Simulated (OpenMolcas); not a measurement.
**Cr⁴⁺ among point charges: CASSCF and CASPT2 levels and susceptibility**

How does a field of 4 point charges split the states of Cr⁴⁺, and what χT follows?

Program: OpenMolcas 26.06. Level of theory: state-averaged CASSCF and CASPT2, spin-orbit coupling by RASSI with atomic mean-field integrals. These are calculated values, not measurements, unless marked.

## (1) Starting point

- Species: Cr⁴⁺ (chromium, Z = 24, 20 electrons)
- Basis: ANO-RCC-VDZP [5s4p2d1f], 34 functions
- Scalar Hamiltonian: DKH2, point nucleus
- Inactive shells: 1s 2s 2p 3s 3p
- Active space: 2 electrons in 5 orbitals (3d)
- Some configurations of this space: 3d²
- Orbitals: optimised for each spin and parity, averaged over all roots

The outer shells:

3d2
```
3d [↑ ][↑ ][  ][  ][  ]
```

The ion sits among 4 point charges of -2.5 e arranged as a tetrahedron (Td), 1.83 Å from the ion.

The work runs as a chain of OpenMolcas steps in one folder; each step below is one input file. Labels, J, g values, rates, χT and fits are worked out afterwards by a script from the matrices that RASSI stores.

## (2) GATEWAY and SEWARD: basis and integrals

The input, a.inp:

```
&GATEWAY
Coord
1

Cr 0.0 0.0 0.0
Basis=ANO-RCC-VDZP
Group=NoSym
NoMove
AngMom=0.0 0.0 0.0
AMFI
XField
4 Angstrom 0
1.056551 1.056551 1.056551 -2.500000
1.056551 -1.056551 -1.056551 -2.500000
-1.056551 1.056551 -1.056551 -2.500000
-1.056551 -1.056551 1.056551 -2.500000
&SEWARD
```

Output:

```text
Basis set label: CR.ANO-RCC...5S4P2D1F.

      Electronic valence basis set:
      ------------------
      Associated Effective Charge  24.000000 au
      Associated Actual Charge     24.000000 au
      Nuclear Model: Point charge

      Shell  nPrim  nBasis  Cartesian Spherical Contaminant
         s      21       5        X
         p      15       4        X
         d      10       2                 X
         f       6       1                 X
                  Relativistic Douglas-Kroll-Hess integrals:
                    - DKH order of Hamiltonian: 2
                    - DKH order of Properties : 0
                  Atomic mean-field integrals
```

## (3) CASSCF: triplets, 10 roots

The input, a.inp:

```
&RASSCF
FileOrb=start.orb
Symmetry=1
Spin=3
nActEl=2 0 0
Inactive=9
Ras2=5
CIRoot=10 10 1
SDav=10
CIMx=300
Iter=120 100
PrWF=0.3
OrbListing=Nothing
MaxOrb=0
>>> COPY $Project.JobIph JOB001
```

start.orb holds the contracted functions of the basis, ordered by shell, or the orbitals of the step before.

Output:

```text
Wave function specifications:
      -----------------------------

      Number of closed shell electrons          18
      Number of electrons in active shells       2
      Max number of holes in RAS1 space          0
      Max nr of electrons in RAS3 space          0
      Number of inactive orbitals                9
      Number of active orbitals                  5
      Number of secondary orbitals              20
      Spin quantum number                      1.0
      State symmetry                             1
Orbital specifications:
      -----------------------

      Symmetry species                           1
                                                 a
      Frozen orbitals                            0
      Inactive orbitals                          9
      Active orbitals                            5
      RAS1 orbitals                              0
      RAS2 orbitals                              5
      RAS3 orbitals                              0
      Secondary orbitals                        20
      Deleted orbitals                           0
      Number of basis functions                 34
      Number of CSFs                            10
      Number of root(s) required                10
      Iter CI   SX   CI       RASSCF       Energy    max ROT     max BLB   max BLB  Level Ln srch  Step   QN
          iter iter root      energy       change     param      element    value   shift minimum  type update
 Nr of preliminary CI iterations:   1
      Total energies have been shifted. Add                -1000.00 au
        1   1    8    0   -57.10293181    0.00E+00  -2.89E-01*   7  20 1 -5.95E-01*  0.00   0.00    SX    NO
        2   1    8    0   -57.53150292   -4.29E-01* -3.28E-02    8  21 1  1.76E-01*  0.17   0.00    SX    NO
        3   1    7    0   -57.54347300   -1.20E-02*  2.09E-02    7  20 1 -2.41E-02*  0.10   0.00    SX    NO
        4   1    7    0   -57.54438355   -9.11E-04*  1.12E-02    9  22 1  1.31E-02*  0.13   0.00    SX    NO
        5   1    6    0   -57.54453778   -1.54E-04* -4.37E-03    8  21 1 -4.86E-03*  0.12   0.69    QN   YES
        6   1    6    0   -57.54457999   -4.22E-05* -2.52E-04    7  20 1 -2.56E-04*  0.12   1.01    QN   YES
        7   1    5    0   -57.54458016   -1.61E-07*  7.10E-05    9  22 1  9.76E-05   0.12   0.82    QN   YES
        8   1    4    0   -57.54458018   -2.28E-08* -9.89E-06    9  10 1  2.97E-05   0.12   1.17    QN   YES
        9   1    4    0   -57.54458018   -1.11E-09  -1.15E-06    8  13 1  3.03E-06   0.12   1.08    QN   YES
      Convergence after  9 iterations
       10   1    4    0   -57.54458018   -1.27E-11  -1.15E-06    6  16 1 -2.39E-07   0.12   1.08    QN   YES
      Natural orbitals and occupation numbers for root  1
      sym 1:  -0.000000   0.000000   1.000000   0.000000   1.000000
      Natural orbitals and occupation numbers for root  2
      sym 1:   0.048818   0.951182   0.048818  -0.000000   0.951182
      Natural orbitals and occupation numbers for root  3
      sym 1:   0.807081  -0.000000   0.807081   0.192919   0.192919
::    RASSCF root number  1 Total energy:  -1057.58369785
::    RASSCF root number  2 Total energy:  -1057.57274072
::    RASSCF root number  3 Total energy:  -1057.57274072
::    RASSCF root number  4 Total energy:  -1057.57274072
::    RASSCF root number  5 Total energy:  -1057.56412826
::    RASSCF root number  6 Total energy:  -1057.56412826
::    RASSCF root number  7 Total energy:  -1057.56412826
::    RASSCF root number  8 Total energy:  -1057.48383233
::    RASSCF root number  9 Total energy:  -1057.48383233
::    RASSCF root number 10 Total energy:  -1057.48383233
```

## (4) Reference wave functions, singlets, 15 roots

The input, a.inp:

```
&RASSCF
FileOrb=start.orb
Symmetry=1
Spin=1
nActEl=2 0 0
Inactive=9
Ras2=5
CIRoot=15 15 1
SDav=15
CIMx=300
Iter=120 100
PrWF=0.3
OrbListing=Nothing
MaxOrb=0
>>> COPY $Project.JobIph JOB002
```

Output:

```text
Wave function specifications:
      -----------------------------

      Number of closed shell electrons          18
      Number of electrons in active shells       2
      Max number of holes in RAS1 space          0
      Max nr of electrons in RAS3 space          0
      Number of inactive orbitals                9
      Number of active orbitals                  5
      Number of secondary orbitals              20
      Spin quantum number                      0.0
      State symmetry                             1
Orbital specifications:
      -----------------------

      Symmetry species                           1
                                                 a
      Frozen orbitals                            0
      Inactive orbitals                          9
      Active orbitals                            5
      RAS1 orbitals                              0
      RAS2 orbitals                              5
      RAS3 orbitals                              0
      Secondary orbitals                        20
      Deleted orbitals                           0
      Number of basis functions                 34
      Number of CSFs                            15
      Number of root(s) required                15
      Iter CI   SX   CI       RASSCF       Energy    max ROT     max BLB   max BLB  Level Ln srch  Step   QN
          iter iter root      energy       change     param      element    value   shift minimum  type update
 Nr of preliminary CI iterations:   1
      Total energies have been shifted. Add                -1000.00 au
        1   1    7    0   -57.46006515    0.00E+00  -1.76E-02   12  25 1 -8.63E-03*  0.12   0.00    SX    NO
        2   1    7    0   -57.46068984   -6.25E-04*  4.46E-03    9  21 1 -8.99E-03*  0.11   0.00    SX    NO
        3   1    6    0   -57.46073956   -4.97E-05* -2.34E-03    9  21 1  2.64E-03*  0.11   0.00    SX    NO
        4   1    6    0   -57.46074759   -8.03E-06*  1.10E-03    9  21 1 -1.14E-03*  0.11   0.00    SX    NO
        5   1    6    0   -57.46074902   -1.43E-06* -3.57E-04    9  21 1  4.59E-04*  0.11   0.70    QN   YES
        6   1    4    0   -57.46074935   -3.26E-07* -6.19E-06    8  10 1 -6.41E-06   0.11   1.00    QN   YES
        7   1    4    0   -57.46074935   -1.07E-10   1.47E-06    8  10 1 -2.17E-06   0.11   0.89    QN   YES
      Convergence after  7 iterations
        8   1    4    0   -57.46074935   -1.32E-11   1.47E-06    8  10 1 -5.61E-07   0.11   0.89    QN   YES
      Natural orbitals and occupation numbers for root  1
      sym 1:   0.001421   0.223689   0.792716   0.189458   0.792716
      Natural orbitals and occupation numbers for root  2
      sym 1:   0.274958   0.052689   0.792716   0.086921   0.792716
      Natural orbitals and occupation numbers for root  3
      sym 1:   0.640205   0.512888   0.035533   0.472045   0.339328
::    RASSCF root number  1 Total energy:  -1057.50510410
::    RASSCF root number  2 Total energy:  -1057.50510410
::    RASSCF root number  3 Total energy:  -1057.49616278
::    RASSCF root number  4 Total energy:  -1057.49616278
::    RASSCF root number  5 Total energy:  -1057.49616278
::    RASSCF root number  6 Total energy:  -1057.46399590
::    RASSCF root number  7 Total energy:  -1057.46086685
::    RASSCF root number  8 Total energy:  -1057.46086685
::    RASSCF root number  9 Total energy:  -1057.46086685
::    RASSCF root number 10 Total energy:  -1057.45640637
::    RASSCF root number 11 Total energy:  -1057.45640637
::    RASSCF root number 12 Total energy:  -1057.45316922
::    RASSCF root number 13 Total energy:  -1057.45316922
::    RASSCF root number 14 Total energy:  -1057.45316922
::    RASSCF root number 15 Total energy:  -1057.29362679
```

## (5) State interaction with spin-orbit coupling

The input, a.inp:

```
&RASSI
NrOfJobIphs=2 10 15
1 2 3 4 5 6 7 8 9 10
1 2 3 4 5 6 7 8 9 10 11 12 13 14 15
IphNames
JOB001
JOB002
EJob
SpinOrbit
DIPRint=1.0
SOCoupling=1000.0
Subsets=2
Property=9
'ANGMOM' 1 'ANGMOM' 2 'ANGMOM' 3 'MLTPL  1' 1 'MLTPL  1' 2 'MLTPL  1' 3
'AMFI' 1 'AMFI' 2 'AMFI' 3
SOProperty=3
'ANGMOM' 1 'ANGMOM' 2 'ANGMOM' 3
```

Output:

```text
SPIN-FREE ENERGIES:
  (Shifted by EMIN (a.u.) =      -1057.5836978526)

 SF State       Relative EMIN(au)   Rel lowest level(eV)    D:o, cm**(-1)      L_eff

     1             0.0000000000        0.0000000000              0.0000         3.0
     2             0.0109571334        0.2981587879           2404.8128         3.0
     3             0.0109571334        0.2981587879           2404.8128         3.0
     4             0.0109571334        0.2981587879           2404.8128         3.0
     5             0.0195695913        0.5325157088           4295.0288         3.0
     6             0.0195695913        0.5325157088           4295.0288         3.0
     7             0.0195695913        0.5325157088           4295.0288         3.0
    11             0.0785937573        2.1386450851          17249.3359         2.1
    12             0.0785937573        2.1386450851          17249.3359         2.1
    13             0.0875350692        2.3819505773          19211.7270         2.0
    14             0.0875350692        2.3819505773          19211.7270         2.0
    15             0.0875350692        2.3819505773          19211.7270         2.0
    10             0.0998655205        2.7174792498          21917.9483         1.0
     8             0.0998655205        2.7174792498          21917.9483         1.0
     9             0.0998655205        2.7174792498          21917.9483         1.0
    16             0.1197019530        3.2572560788          26271.5420         4.0
    17             0.1228309980        3.3424017306          26958.2880         4.0
    18             0.1228309980        3.3424017306          26958.2880         4.0
    19             0.1228309980        3.3424017306          26958.2880         4.0
    20             0.1272914852        3.4637777685          27937.2518         3.9
    21             0.1272914852        3.4637777685          27937.2518         3.9
    22             0.1305286345        3.5518650886          28647.7239         4.0
    23             0.1305286345        3.5518650886          28647.7239         4.0
    24             0.1305286345        3.5518650886          28647.7239         4.0
    25             0.2900710595        7.8932356391          63663.2389         0.1
     Dipole printing threshold changed to   1.00000000E+00

++ Dipole transition strengths (spin-free states):
   -----------------------------------------------
     for osc. strength at least  1.00000000E+00

  ( Max oscillator strength is only    8.5317273013886837E-006 )
--
Eigenvalues of complex Hamiltonian:
   -----------------------------------
  (Shifted by EMIN (a.u.) =      -1057.5836978526)

 SO State       Relative EMIN(au)   Rel lowest level(eV)    D:o, cm**(-1)     J-value

     1            -0.0004619855        0.0000000000              0.0000         2.3
     2            -0.0004619855        0.0000000000              0.0000         2.3
     3            -0.0004619855        0.0000000000              0.0000         2.3
     4             0.0101946187        0.2899809744           2338.8543         2.4
     5             0.0104408951        0.2966824966           2392.9057         2.3
     6             0.0104408951        0.2966824966           2392.9057         2.1
     7             0.0106898683        0.3034574032           2447.5490         2.6
     8             0.0106898683        0.3034574032           2447.5490         2.5
     9             0.0106898683        0.3034574032           2447.5490         2.6
    10             0.0111051009        0.3147564558           2538.6820         2.7
    11             0.0111051009        0.3147564558           2538.6820         2.5
    12             0.0111051009        0.3147564558           2538.6820         2.5
    13             0.0186912119        0.5211850541           4203.6410         2.4
    14             0.0186912119        0.5211850541           4203.6410         2.4
    15             0.0186912119        0.5211850541           4203.6410         2.4
    16             0.0192149327        0.5354362236           4318.5844         2.8
    17             0.0192149327        0.5354362236           4318.5844         2.7
    18             0.0209223772        0.5818981534           4693.3251         2.2
    19             0.0209223772        0.5818981534           4693.3251         3.3
    20             0.0209223772        0.5818981534           4693.3251         3.3
    21             0.0218287402        0.6065615490           4892.2488         3.2
    22             0.0784907162        2.1484124621          17328.1151         2.0
    23             0.0784907162        2.1484124621          17328.1151         1.2
    24             0.0872251495        2.3860884996          19245.1016         1.8
    25             0.0872251495        2.3860884996          19245.1016         1.2
    26             0.0872251495        2.3860884996          19245.1016         1.8
    27             0.0982721670        2.6866931605          21669.6417         0.0
    28             0.0991050885        2.7093581096          21852.4469         0.6
    29             0.0991050885        2.7093581096          21852.4469         0.6
    30             0.0991050885        2.7093581096          21852.4469         1.0
    31             0.1008082061        2.7557023007          22226.2380         1.0
    32             0.1008082061        2.7557023007          22226.2380         2.0
    33             0.1009980430        2.7608680242          22267.9024         1.8
    34             0.1009980430        2.7608680242          22267.9024         1.0
    35             0.1009980430        2.7608680242          22267.9024         1.8
    36             0.1197270462        3.2705101646          26378.4434         3.2
    37             0.1228531913        3.3555769061          27064.5530         1.6
    38             0.1228531913        3.3555769061          27064.5530         3.7
    39             0.1228531913        3.3555769061          27064.5530         3.8
    40             0.1273227374        3.4771994515          28045.5050         2.8
    41             0.1273227374        3.4771994515          28045.5050         3.4
Weights of the five most important spin-orbit-free states for each spin-orbit state.

 SO State  Total energy (au)           Spin-free states, spin, and weights
 -------------------------------------------------------------------------------------------------------
    1        -0.000462       1 1.0  0.9607    4 1.0  0.0181    3 1.0  0.0121    2 1.0  0.0086   15 0.0  0.0002
    2        -0.000462       1 1.0  0.9607    3 1.0  0.0155    2 1.0  0.0149    4 1.0  0.0083   13 0.0  0.0002
    3        -0.000462       1 1.0  0.9607    2 1.0  0.0152    4 1.0  0.0124    3 1.0  0.0111   14 0.0  0.0002
    4         0.010195       3 1.0  0.3333    4 1.0  0.3333    2 1.0  0.3333    5 1.0  0.0000    7 1.0  0.0000
    5         0.010441       4 1.0  0.4562    2 1.0  0.2375    3 1.0  0.2084    5 1.0  0.0480    6 1.0  0.0450
    6         0.010441       3 1.0  0.3930    2 1.0  0.3639    4 1.0  0.1452    7 1.0  0.0607    6 1.0  0.0196
    7         0.010690       4 1.0  0.4611    2 1.0  0.4079    3 1.0  0.0571    1 1.0  0.0386    7 1.0  0.0154
    8         0.010690       3 1.0  0.4213    4 1.0  0.2912    2 1.0  0.2136    1 1.0  0.0386    5 1.0  0.0138
    9         0.010690       3 1.0  0.4477    2 1.0  0.3046    4 1.0  0.1738    1 1.0  0.0386    5 1.0  0.0149
   10         0.011105       2 1.0  0.4748    4 1.0  0.2934    3 1.0  0.2088    7 1.0  0.0107    5 1.0  0.0085
   11         0.011105       4 1.0  0.5340    3 1.0  0.4179    2 1.0  0.0251    7 1.0  0.0114    6 1.0  0.0085
   12         0.011105       2 1.0  0.4770    3 1.0  0.3503    4 1.0  0.1496    5 1.0  0.0113    6 1.0  0.0108
```

Time for these steps: 8 s (1 thread, shared host).

Spin-free states, with their symmetry labels:

| state | degeneracy | E (cm-1) | free-ion L (%) |
| --- | --- | --- | --- |
| 3A2 | 1 | 0 | F (100) |
| 3T2 | 3 | 2405 | F (100) |
| 3T1 | 3 | 4295 | F (100) |
| 1E | 2 | 17249 | D (94) |
| 1T2 | 3 | 19212 | D (98) |
| 3T1 | 3 | 21918 | P (100) |
| 1A1 | 1 | 26272 | G (99) |
| 1T1 | 3 | 26958 | G (100) |
| 1E | 2 | 27937 | G (94) |
| 1T2 | 3 | 28648 | G (98) |
| 1A1 | 1 | 63663 | S (99) |

With spin-orbit coupling:

| E (cm-1) | Degeneracy | Label | 2S+1 |
| --- | --- | --- | --- |
| 0.0 | 3 | T2 | 3 |
| 2339 | 1 | A2 | 3 |
| 2393 | 2 | E | 3 |
| 2448 | 3 | T2 | 3 |
| 2539 | 3 | T1 | 3 |
| 4204 | 3 | T2 | 3 |
| 4319 | 2 | E | 3 |
| 4693 | 3 | T1 | 3 |
| 4892 | 1 | A1 | 3 |
| 17328 | 2 | E | 1 |
| 19245 | 3 | T2 | 1 |
| 21670 | 1 | A1 | 3 |
| 21852 | 3 | T1 | 3 |
| 22226 | 2 | E | 3 |
| 22268 | 3 | T2 | 3 |
| 26378 | 1 | A1 | 1 |
| 27065 | 3 | T1 | 1 |
| 28046 | 2 | E | 1 |
| 28754 | 3 | T2 | 1 |
| 63780 | 1 | A1 | 1 |

Powder χT (cm³ K/mol): 0.51 at 2 K, 0.51 at 5 K, 0.51 at 10 K, 0.52 at 20 K, 0.55 at 50 K, 0.59 at 100 K, 0.63 at 150 K, 0.67 at 200 K, 0.71 at 250 K, 0.75 at 300 K.

A ligand-field fit to the states below 45000 cm-1 gives 10Dq = -2485 cm-1, B = 1260 cm-1 and C = 4745 cm-1 (C/B = 3.77), with a deviation of 59 cm-1.

(Continued in part 2 of 2.)

Run times: of two timed runs behind this, the shorter took 3.7 s of wall time and the longer 8 s, on one thread (processor not recorded).
